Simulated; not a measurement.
# MnCu3: symmetry broken, then relaxed, part 2 of 3

This session takes MnCu3 and sets out to relax the cell and disturb the structure and relax it again.

DFT PBEsol, scalar-relativistic, plane waves, PAW.

**3. The relaxation**

input.yaml

```yaml
crystal:
  lattice:
    - [5.1959501313, 0.0, 0.0]
    - [-2.5979750656, 4.4998248105, 0.0]
    - [0.0, 0.0, 4.23996]
  atoms:
    - { symbol: Mn, position: [0.33333333, 0.66666667, 0.75], spin: 3.88 }
    - { symbol: Mn, position: [0.66666667, 0.33333333, 0.25], spin: 3.88 }
    - { symbol: Cu, position: [0.668147, 0.8340735, 0.25] }
    - { symbol: Cu, position: [0.1659265, 0.331853, 0.25] }
    - { symbol: Cu, position: [0.331853, 0.1659265, 0.75] }
    - { symbol: Cu, position: [0.8340735, 0.1659265, 0.75] }
    - { symbol: Cu, position: [0.8340735, 0.668147, 0.75] }
    - { symbol: Cu, position: [0.1659265, 0.8340735, 0.25] }
basis:
  ecutwfc: 420
kpoints:
  mp_grid: { grid: [12, 12, 8] }
hamiltonian:
  xc: pbesol
scf:
  occupations: { method: gaussian, width: 0.1 }
output:
  forces: true
  stress: true
  eigenvalues: true
  populations: true
  write_density: true
  write_potential: true
  elf: true
  volumetric_format: npy
magnetization:
  spin_polarized: true
relax:
  adjacent_minimum: "off"
  f_tol: 0.005
  max_steps: 80
  cell: { stress_tol: 0.05 }
```

Command:

```sh
dft run input.yaml --threads 2 --pin off --max-ram 5120MiB --backend cpu --events-out ev --progress --plain --runs-dir out
```

The program printed:

```text
Warning: RAYON_NUM_THREADS=2 ignored (pool sized by the plan → 2); use --threads N
Engine: dft, x86_64-unknown-linux-gnu
Pseudopotentials: kind: paw
Pseudopotential: Mn, paw, valence charge 15, recommended cutoff 420 eV (normal), Mn.paw
Pseudopotential: Cu, paw, valence charge 19, recommended cutoff 420 eV (normal), Cu.paw
Functional definition: PBEsol
  exchange = pbesol_x
  correlation = pbesol_c
Crystal: 8 atoms, lattice volume = 99.134 Å³
Basis set: ecut = 420 eV, 1941 PW (Γ), exchange–correlation on 72×72×60 points (8 copies of the dense FFT grid, shifted against one another)
Bands: 92, of which v1, the nominal top of the filled ones, is band 72 counted from 1 (71 counted from 0)
Symmetry: 24 space group operations
Space group: P63/mmc (ITA 194), of the structure as read, at distance tolerance 4.6e-5 Å
Magnetic group: BNS 194.263 (UNI 1493), of the structure as read, at distance tolerance 4.6e-5 Å
k-points: 95 of 1152
Non-local potential: Mn, projectors of the file, l = 0: 3, l = 1: 2, l = 2: 3, l = 3: 1
Non-local potential: Cu, projectors of the file, l = 0: 3, l = 1: 2, l = 2: 3, l = 3: 1
PAW form: soft (Blöchl's): semilocal exchange-correlation on the pseudo side does not see the compensation charge
PAW frozen core: Mn, regenerated for the run's functional, and the local potential with it (the file was generated under x = pbe(κ = 0.804, μ = 0.2195149727645171), c = pbe(β = 0.06672455060314922))
PAW frozen core: Cu, regenerated for the run's functional, and the local potential with it (the file was generated under x = pbe(κ = 0.804, μ = 0.2195149727645171), c = pbe(β = 0.06672455060314922))
PAW one-centre angular grid: Mn, 590 points (default); XC on 64 Gauss nodes
PAW one-centre angular grid: Cu, 590 points (default); XC on 64 Gauss nodes
Initial density: superposition of atomic densities (chi_scale 0.1, normalization cell)
Starting moments: Σ|m| = 7.76 μB on 2 of 8 sites
Initial wavefunctions: pseudopotential atomic-orbital guess
Functional: x = pbesol(κ = 0.804, μ = 0.12345679012345678), c = pbesol(β = 0.046)
SCF iter   1: F=—  HF=-47277.204966 eV  |F-HF|=—  |Δ(HF+E_count)|=         —  Δρ=1.94e-1 (↑1.35e-1 ↓1.94e-1)  dr2=7.39e1  dr2_m=7.97e-1  M=8.137 μB ∫|m|=8.517 μB  β_m=0.30  ethr=3.10e-3  ⟨swp⟩=4.2  Hψ=51523  notcnv=0  defer=329
Mixer restart at iter 1: flushing history
preconditioner: auto → Kerker (q_TF=auto, 2.903 Å⁻¹)  [metal: Δε(μ)=0.002 eV  Ē_g=8.384 eV  σ=0.100 eV  W_gap=0.01  n_scr=44 (ndim 8)  ℏωp=33.4 eV  f_vac=0.000  D(μ)=8.10/eV (n_scr^D=94)]
spin=Collinear: Kerker preconditioning applied to the charge; magnetization (m = ρ↑ − ρ↓) channel mixes plain (no charge-response kernel on spin).
SCF iter   2: F=—  HF=-47271.095467 eV  |F-HF|=—  |Δ(HF+E_count)|=    6.11e0  Δρ=2.23e-2 (↑2.23e-2 ↓2.10e-2)  dr2=1.14e0  dr2_m=6.29e-2  M=7.743 μB ∫|m|=8.224 μB  β_m=0.30  ethr=3.10e-3  ⟨swp⟩=3.0  Hψ=38304  notcnv=0  defer=2059
SCF iter   3: F=—  HF=-47269.761918 eV  |F-HF|=—  |Δ(HF+E_count)|=    1.33e0  Δρ=3.69e-2 (↑2.13e-2 ↓3.69e-2)  dr2=3.55e0  dr2_m=7.51e-2  M=7.789 μB ∫|m|=8.342 μB  β_m=0.44  ethr=7.95e-4  ⟨swp⟩=2.8  Hψ=33337  notcnv=0  defer=2106
SCF iter   4: F=—  HF=-47268.887575 eV  |F-HF|=—  |Δ(HF+E_count)|=   8.74e-1  Δρ=7.37e-3 (↑7.37e-3 ↓7.25e-3)  dr2=2.73e-1  dr2_m=1.39e-3  M=7.655 μB ∫|m|=8.359 μB  β_m=0.63  ethr=7.95e-4  ⟨swp⟩=2.0  Hψ=26787  notcnv=0  defer=2106
SCF iter   5: F=—  HF=-47268.973832 eV  |F-HF|=—  |Δ(HF+E_count)|=         —  Δρ=5.59e-3 (↑5.47e-3 ↓5.59e-3)  dr2=6.24e-2  dr2_m=1.45e-3  M=7.638 μB ∫|m|=8.363 μB  β_m=0.63  ethr=1.90e-4  ⟨swp⟩=2.0  Hψ=29023  notcnv=0  defer=2108
Mixer restart at iter 5: flushing history
SCF iter   6: F=—  HF=-47269.003847 eV  |F-HF|=—  |Δ(HF+E_count)|=   3.00e-2  Δρ=3.36e-3 (↑2.61e-3 ↓3.36e-3)  dr2=1.80e-2  dr2_m=2.79e-4  M=7.638 μB ∫|m|=8.366 μB  β_m=0.81  ethr=4.33e-5  ⟨swp⟩=2.0  Hψ=26152  notcnv=0  defer=2108
SCF iter   7: F=—  HF=-47269.021022 eV  |F-HF|=—  |Δ(HF+E_count)|=   1.72e-2  Δρ=3.98e-3 (↑3.42e-3 ↓3.98e-3)  dr2=2.36e-2  dr2_m=2.95e-3  M=7.658 μB ∫|m|=8.390 μB  β_m=0.83  ethr=1.25e-5  ⟨swp⟩=2.0  Hψ=27903  notcnv=0  defer=2108
SCF iter   8: F=—  HF=-47269.016318 eV  |F-HF|=—  |Δ(HF+E_count)|=   4.70e-3  Δρ=2.78e-3 (↑2.56e-3 ↓2.78e-3)  dr2=1.10e-2  dr2_m=2.35e-4  M=7.671 μB ∫|m|=8.402 μB  β_m=0.69  ethr=1.25e-5  ⟨swp⟩=2.0  Hψ=32808  notcnv=0  defer=2108
SCF iter   9: F=—  HF=-47269.014825 eV  |F-HF|=—  |Δ(HF+E_count)|=   1.49e-3  Δρ=4.67e-4 (↑4.06e-4 ↓4.67e-4)  dr2=1.10e-3  dr2_m=2.04e-6  M=7.663 μB ∫|m|=8.393 μB  β_m=0.64  ethr=7.64e-6  ⟨swp⟩=2.4  Hψ=30324  notcnv=0  defer=2106
SCF iter  10: F=—  HF=-47269.014963 eV  |F-HF|=—  |Δ(HF+E_count)|=   1.38e-4  Δρ=1.39e-4 (↑1.26e-4 ↓1.39e-4)  dr2=4.96e-5  dr2_m=4.74e-6  M=7.664 μB ∫|m|=8.394 μB  β_m=0.82  ethr=7.62e-7  ⟨swp⟩=1.9  Hψ=22406  notcnv=0  defer=2106
SCF iter  11: F=—  HF=-47269.014987 eV  |F-HF|=—  |Δ(HF+E_count)|=   2.37e-5  Δρ=3.94e-5 (↑3.28e-5 ↓3.94e-5)  dr2=6.28e-6  dr2_m=3.15e-7  M=7.664 μB ∫|m|=8.395 μB  β_m=0.90  ethr=3.44e-8  ⟨swp⟩=2.0  Hψ=24640  notcnv=0  defer=2106
SCF iter  12: F=—  HF=-47269.014988 eV  |F-HF|=—  |Δ(HF+E_count)|=   7.35e-7  Δρ=2.49e-5 (↑2.49e-5 ↓2.20e-5)  dr2=2.10e-6  dr2_m=7.88e-9  M=7.664 μB ∫|m|=8.395 μB  β_m=0.95  ethr=4.36e-9  ⟨swp⟩=2.0  Hψ=24802  notcnv=0  defer=2106
SCF iter  13: F=—  HF=-47269.014988 eV  |F-HF|=—  |Δ(HF+E_count)|=   1.66e-7  Δρ=9.43e-6 (↑6.50e-6 ↓9.43e-6)  dr2=2.04e-7  dr2_m=2.67e-9  M=7.664 μB ∫|m|=8.395 μB  β_m=0.97  ethr=1.46e-9  ⟨swp⟩=2.0  Hψ=21774  notcnv=0  defer=2106
SCF iter  14: F=—  HF=-47269.014987 eV  |F-HF|=—  |Δ(HF+E_count)|=   6.06e-9  Δρ=1.52e-6 (↑1.10e-6 ↓1.52e-6)  dr2=4.52e-9  dr2_m=1.41e-10  M=7.664 μB ∫|m|=8.395 μB  β_m=0.99  ethr=1.42e-10  ⟨swp⟩=1.8  Hψ=19933  notcnv=0  defer=2106
SCF iter  15: F=-47269.014987 eV  HF=-47269.014987 eV  |F-HF|=6.40e-10  |Δ(HF+E_count)|=  7.28e-11  Δρ=5.43e-7 (↑2.84e-7 ↓5.43e-7)  dr2=8.11e-10  dr2_m=1.94e-11  M=7.664 μB ∫|m|=8.395 μB  ethr=3.14e-12  ⟨swp⟩=11.5  Hψ=117910  notcnv=0
SCF 1 converged in 15 iterations: F = -47269.014987 eV  dr2 = 8.11e-10
relax step   1: F+E_penalty+E_count = -47269.01498750 eV  Δ(F+E_penalty+E_count) = +0.000e0 eV  max|allowed force component| = 5.318e-2 eV/Å  Δτ_max = 0.0000 Å  P = -5.962 GPa  Ω = 99.134 Å³  (15 SCF iters, dr2 threshold 1.00e-7 eV, accepted)
[... 17 lines left out ...]
relax step   2: F+E_penalty+E_count = -47269.08606993 eV  Δ(F+E_penalty+E_count) = -7.108e-2 eV  max|allowed force component| = 3.361e-2 eV/Å  Δτ_max = 0.0012 Å  P = -2.544 GPa  Ω = 96.557 Å³  energy of the carried Pulay correction = +1.349e-3 eV  (8 SCF iters, dr2 threshold 8.00e-7 eV, accepted)
[... 16 lines left out ...]
relax step   3: F+E_penalty+E_count = -47269.10059639 eV  Δ(F+E_penalty+E_count) = -1.453e-2 eV  max|allowed force component| = 3.524e-3 eV/Å  Δτ_max = 0.0020 Å  P = +0.279 GPa  Ω = 94.724 Å³  energy of the carried Pulay correction = +2.330e-3 eV  (10 SCF iters, dr2 threshold 8.00e-7 eV, accepted)
[... 14 lines left out ...]
relax step   4: F+E_penalty+E_count = -47269.10065573 eV  Δ(F+E_penalty+E_count) = -5.934e-5 eV  max|allowed force component| = 2.018e-3 eV/Å  Δτ_max = 0.0002 Å  P = -0.008 GPa  Ω = 94.902 Å³  energy of the carried Pulay correction = +2.234e-3 eV  (9 SCF iters, dr2 threshold 2.14e-7 eV, accepted)
[... 16 lines left out ...]
relax step   5: F+E_penalty+E_count = -47269.09813939 eV  Δ(F+E_penalty+E_count) = +2.516e-3 eV  max|allowed force component| = 1.929e-3 eV/Å  Δτ_max = 0.0000 Å  P = +0.015 GPa  Ω = 94.902 Å³  stress off target by 1.73e-2 GPa  SCF on the basis re-selected at this cell (its energy is not comparable with the rows above)  (11 SCF iters)
basis re-selected at this cell: Δ(F+E_penalty+E_count) = +2.516e-3 eV, ΔP = +0.023 GPa vs the last step (what re-selecting the basis moved, of the pressure what is left beyond the Pulay correction that the steps carried, after the strain that the cell walked since its last selection, with what the two solves' SCF thresholds leave and, on support functions, any second-order correction that the steps lacked; it is no measure of the basis error at this ecutwfc). This SCF's stress stands 1.73e-2 GPa from its target on what of the cell is left free (relax.cell.stress_tol is 5.00e-2 GPa) and its largest allowed force component is 1.93e-3 eV/Å (relax.f_tol is 5.00e-3 eV/Å): within both
SCF converged after 11 iterations
Magnetization: 7.5685 μB (75.7842 up, 68.2158 down)
Absolute magnetization: 8.2738 μB (∫|ρ↑−ρ↓|, with the PAW one-centre terms)
Spin contamination: 0.4369 ħ² per cell (⟨S²⟩ above its minimum at these occupations)
Per-site moments (μB) at R_I (Å): [(3.4224246323531515, 1.0553860260981305), (3.4224246323531498, 1.0553860260981305), (0.09332626266792152, 1.0482696601053119), (0.09332626266792132, 1.0482696601053116), (0.09332626266792103, 1.0482696601053119), (0.09332626266792088, 1.0482696601053123), (0.09332626266792197, 1.0482696601053119), (0.09332626266792146, 1.0482696601053116)]
Free energy (F): -47269.098139 eV
Harris-Foulkes:  -47269.098139 eV  (|F-HF|=0.00e0)
Internal energy: -47269.080022 eV  (E = F + TS)
E sigma→0 (E₀):  -47269.089080 eV
Entropy (-TS):   -0.018118 eV (-2.265 meV/atom)
Fermi energy:    17.224208 eV
--- Per-component energies (eV) ---
  E_band       = -2543.463508
  E_kinetic    = 2407.866759
  E_local      = -27926.812226  (includes V_loc(G=0)·N_el)
  E_nonlocal   = 2827.489838
  E_hartree    = 12201.999642
  E_xc         = -761.984539
  E_vxc        = -985.262615  (∫ρ·V_xc dr)
  E_paw        = -12288.464684  (= ΣΔE_a)
  E_vpaw       = -3270.745859  (= ΣTr[D̂ρ^β])
  E_aug_tail   = 0.001331  (compensation charges beyond the density's cutoff)
  E_ewald      = -23730.752657
  E_core_change = 1.576514  (= ΣΔE_core)
  E_smearing   = -0.018118  (= −TS)
  E_closure    = -0.000000  (closes the sum)
  Σ components = -47269.098139   (vs F -47269.098139, Δ=0.00e0)
--- Forces (eV/Å), atoms counted from 1 ---
  atom   1  Mn     0.00000000    -0.00000000     0.00000000
  atom   2  Mn    -0.00000000     0.00000000    -0.00000000
  atom   3  Cu     0.00167080     0.00096464    -0.00000000
  atom   4  Cu    -0.00000000    -0.00192927     0.00000000
  atom   5  Cu    -0.00167080    -0.00096464     0.00000000
  atom   6  Cu     0.00167080    -0.00096464     0.00000000
  atom   7  Cu     0.00000000     0.00192927     0.00000000
  atom   8  Cu    -0.00167080     0.00096464    -0.00000000
  max |Σ_I F_I| component: 1.05e-17 eV/Å
--- Stress (GPa, compression-positive) ---
        0.017319       0.000000       0.000000
        0.000000       0.017319       0.000000
        0.000000       0.000000       0.011190
  P = ⅓ Tr σ = 0.0153 GPa (0.153 kbar)
--- Band table (eV; the first three rows and the last of 190) ---
  k-point 0 ↑: bands = ["-95.4594", "-95.4503", "-95.4503", "-95.4502", "-95.4457", "-95.4457", "-63.5393", "-63.5386", "-53.0171", "-53.0171", "-53.0077", "-53.0077", "-52.9959", "-52.9941", "-52.9880", "-52.9726", "-52.9700", "-52.9700", "-52.9693", "-52.9343", "-52.9343", "-52.9232", "-52.9134", "-52.9134", "-52.9101", "-52.9101", "-32.4644", "-32.4644", "-32.4598", "-32.4598", "-32.3062", "-32.3015", "7.6861", "11.7232", "11.9393", "11.9393", "12.1843", "12.1843", "12.2678", "12.3146", "12.4602", "12.4602", "12.5761", "13.7873", "13.8349", "13.8639", "13.8639", "13.9246", "13.9246", "13.9615", "13.9615", "13.9814", "14.1647", "14.1647", "14.1652", "14.1652", "14.2035", "14.2035", "14.2847", "14.5241", "14.5241", "14.5841", "15.2091", "15.2510", "15.3045", "15.6331", "15.6331", "15.7762", "15.7762", "15.8671", "15.8671", "15.9395", "15.9395", "16.0253", "17.2446", "17.2446", "17.6649", "18.8533", "18.8533", "19.4048", "21.3258", "24.7825", "24.7825", "25.1569", "25.1569", "25.4414", "25.8127", "27.8783", "27.9330", "27.9330", "28.0564", "28.0564"]
[... 3 lines left out ...]
--- Relaxed structure (4 steps of the walk, 4 accepted, 1 SCFs on fresh bases) ---
  F+E_penalty+E_count = -47269.09813939 eV   max|allowed force component| = 1.929e-3 eV/Å   (the final SCF, on the basis selected at the relaxed cell)
  cell:  # Å, volume = 94.9018 Å³
    - [5.116984467871156, -2.8428802781487148e-11, 0.0]
    - [-2.5584922339109575, 4.431438539961032, 0.0]
    - [0.0, 0.0, 4.185194068211214]
  atoms:
    - { symbol: Mn, position: [0.3333333333333333, 0.6666666666666665, 0.75] }
    - { symbol: Mn, position: [0.6666666666666665, 0.33333333333333326, 0.25] }
    - { symbol: Cu, position: [0.6689117978202845, 0.8344558989101422, 0.25] }
    - { symbol: Cu, position: [0.16554410108985773, 0.3310882021797154, 0.25] }
    - { symbol: Cu, position: [0.33108820217971546, 0.16554410108985773, 0.75] }
    - { symbol: Cu, position: [0.8344558989101422, 0.16554410108985776, 0.75] }
    - { symbol: Cu, position: [0.8344558989101423, 0.6689117978202844, 0.75] }
    - { symbol: Cu, position: [0.16554410108985773, 0.8344558989101423, 0.25] }
--- Löwdin populations: 8 sites ---
  site symbol       q [e]    m [muB]
     0     Mn     14.7101     3.6961
     1     Mn     14.7101     3.6961
     2     Cu     18.8375     0.0605
     3     Cu     18.8375     0.0605
     4     Cu     18.8375     0.0605
     5     Cu     18.8375     0.0605
     6     Cu     18.8375     0.0605
     7     Cu     18.8375     0.0605
  spilling = 0.010795 (of n_electrons = 144.000000)
```

Run time: 4.2 min. Hardware: 2 threads of Intel Xeon 6975P-C (Granite Rapids), shared host; peak memory 1.5 GiB.

Relaxation path:

```csv
step,energy from step 1 (eV/cell),largest force component (eV/Å),pressure (GPa),volume (Å³)
1,0.0000,0.0532,-5.96,99.13
2,-0.0711,0.0336,-2.54,96.56
3,-0.0856,0.0035,0.28,94.72
4,-0.0857,0.0020,-0.01,94.90
5,-0.0832,0.0019,0.02,94.90
```

Step 1 is the start. Step 5 repeats the geometry before it on a plane-wave basis chosen anew for that cell, so its energy need not be comparable with the rows above.

|  | before | after | change |
| --- | --- | --- | --- |
| a (Å) | 5.196 | 5.117 | -1.5 % |
| b (Å) | 5.196 | 5.117 | -1.5 % |
| c (Å) | 4.240 | 4.185 | -1.3 % |
| volume (Å³/atom) | 12.39 | 11.86 | -4.3 % |
| shortest distance (Å) | 2.586 | 2.541 | -1.7 % |
| space group (0.01 Å) | P6_3/mmc | P6_3/mmc | same |

The run keeps the 24 symmetry operations of the start, so it could not have lowered the symmetry.

By site:

```tsv
atom	moment in the atom's sphere (μB)	Löwdin electrons
Mn1	3.42	14.71
Mn2	3.42	14.71
Cu3	0.09	18.84
Cu4	0.09	18.84
Cu5	0.09	18.84
Cu6	0.09	18.84
Cu7	0.09	18.84
Cu8	0.09	18.84
```

The Löwdin counts miss 1.55 of the 144 electrons, which the atomic orbitals do not span, so they are no charges.

Density in a lattice plane of the grid's cell (edges 5.12 and 5.12 Å, at 0.250 of the third edge), which holds Mn and Cu.

Ten even steps from ' ' (0.22 e/Å³) to '@' (55.46 e/Å³):
```
          ....                    ....          
      ::====::                ..====--..        
    ::**@@##--              ..++@@%%--          
    --##%%==..              --##%%==..          
    ::--::..                ::--::..            
                                                
                                                
                                                
                                                
                                                
          ....                    ..            
      ..--==::                ..::::..          
    ..++@@##--              ..--==--::          
    --##%%==..              ::----::..          
    ::--::..                ..::..              
                                                
                                                
                                                
                                                
                                                
```
Columns run along the first of these edges and rows up along the second, over one cell in 24 and 20 even steps from the bottom left corner. Atoms in the plane (fractional): Mn at (0.67, 0.33), Cu at (0.67, 0.83), Cu at (0.17, 0.33), Cu at (0.17, 0.83).

ELF in the same plane.

Ten even steps from '0' (0.16) to '9' (0.88):
```
000012210001100012210001
001366410001000356420000
003798410010003799510000
015886200000014896200000
013541000100013542000100
001100001100001100011100
000000111100000000112110
000001111110000011000111
111100000011111000000001
210000000001210001210001
100012110001100246542001
000356410011003688752001
003798410010036999741010
015896200100158998520010
014542001100257875200100
001100011100134431001100
000000112100011000012100
000000111110000001111100
000000000011111100000000
110000000001210000000001
```
Columns run along the first of these edges and rows up along the second, over one cell in 24 and 20 even steps from the bottom left corner. Atoms in the plane (fractional): Mn at (0.67, 0.33), Cu at (0.67, 0.83), Cu at (0.17, 0.33), Cu at (0.17, 0.83).

Both are smooth fields of the valence electrons: close to the nuclei they are not physical.

Spin density (up less down) in a lattice plane of the grid's cell (edges 5.12 and 5.12 Å, at 0.250 of the third edge), which holds Mn and Cu.

Values in e/Å³, 12 rows by 12 columns:
```
-0.01  0.01  0.12  0.10  0.01 -0.01 -0.01  0.01  0.11  0.11  0.01 -0.01
 0.00  0.12  0.47  0.12  0.00 -0.02  0.00  0.11  0.48  0.13  0.00 -0.01
 0.00  0.10  0.12  0.01 -0.01 -0.01  0.00  0.10  0.12  0.01 -0.01 -0.01
 0.00  0.01  0.00 -0.01 -0.02 -0.01 -0.01  0.01  0.00  0.00  0.01  0.00
 0.00 -0.01 -0.02 -0.01 -0.01 -0.02 -0.01  0.00  0.03  0.07  0.07  0.03
 0.00 -0.01  0.00  0.00 -0.01 -0.01  0.00  0.07  0.25  0.42  0.25  0.06
 0.00  0.01  0.11  0.10  0.01  0.00  0.07  0.49  2.34  2.24  0.47  0.07
 0.00  0.11  0.48  0.12  0.00  0.03  0.25  2.34  6.21  2.45  0.28  0.03
 0.00  0.11  0.13  0.01  0.00  0.07  0.42  2.24  2.45  0.53  0.08  0.00
 0.00  0.01  0.00 -0.01  0.01  0.07  0.25  0.47  0.28  0.08  0.01 -0.01
-0.01 -0.01 -0.01 -0.01  0.00  0.03  0.06  0.07  0.03  0.00 -0.01 -0.01
-0.01 -0.01  0.00  0.00  0.00  0.00  0.00  0.00  0.00  0.00  0.00 -0.01
```
Columns run along the first of these edges and rows up along the second, over one cell in 12 and 12 even steps from the bottom left corner. Atoms in the plane (fractional): Mn at (0.67, 0.33), Cu at (0.67, 0.83), Cu at (0.17, 0.33), Cu at (0.17, 0.83).

[end of part 2 of 3]
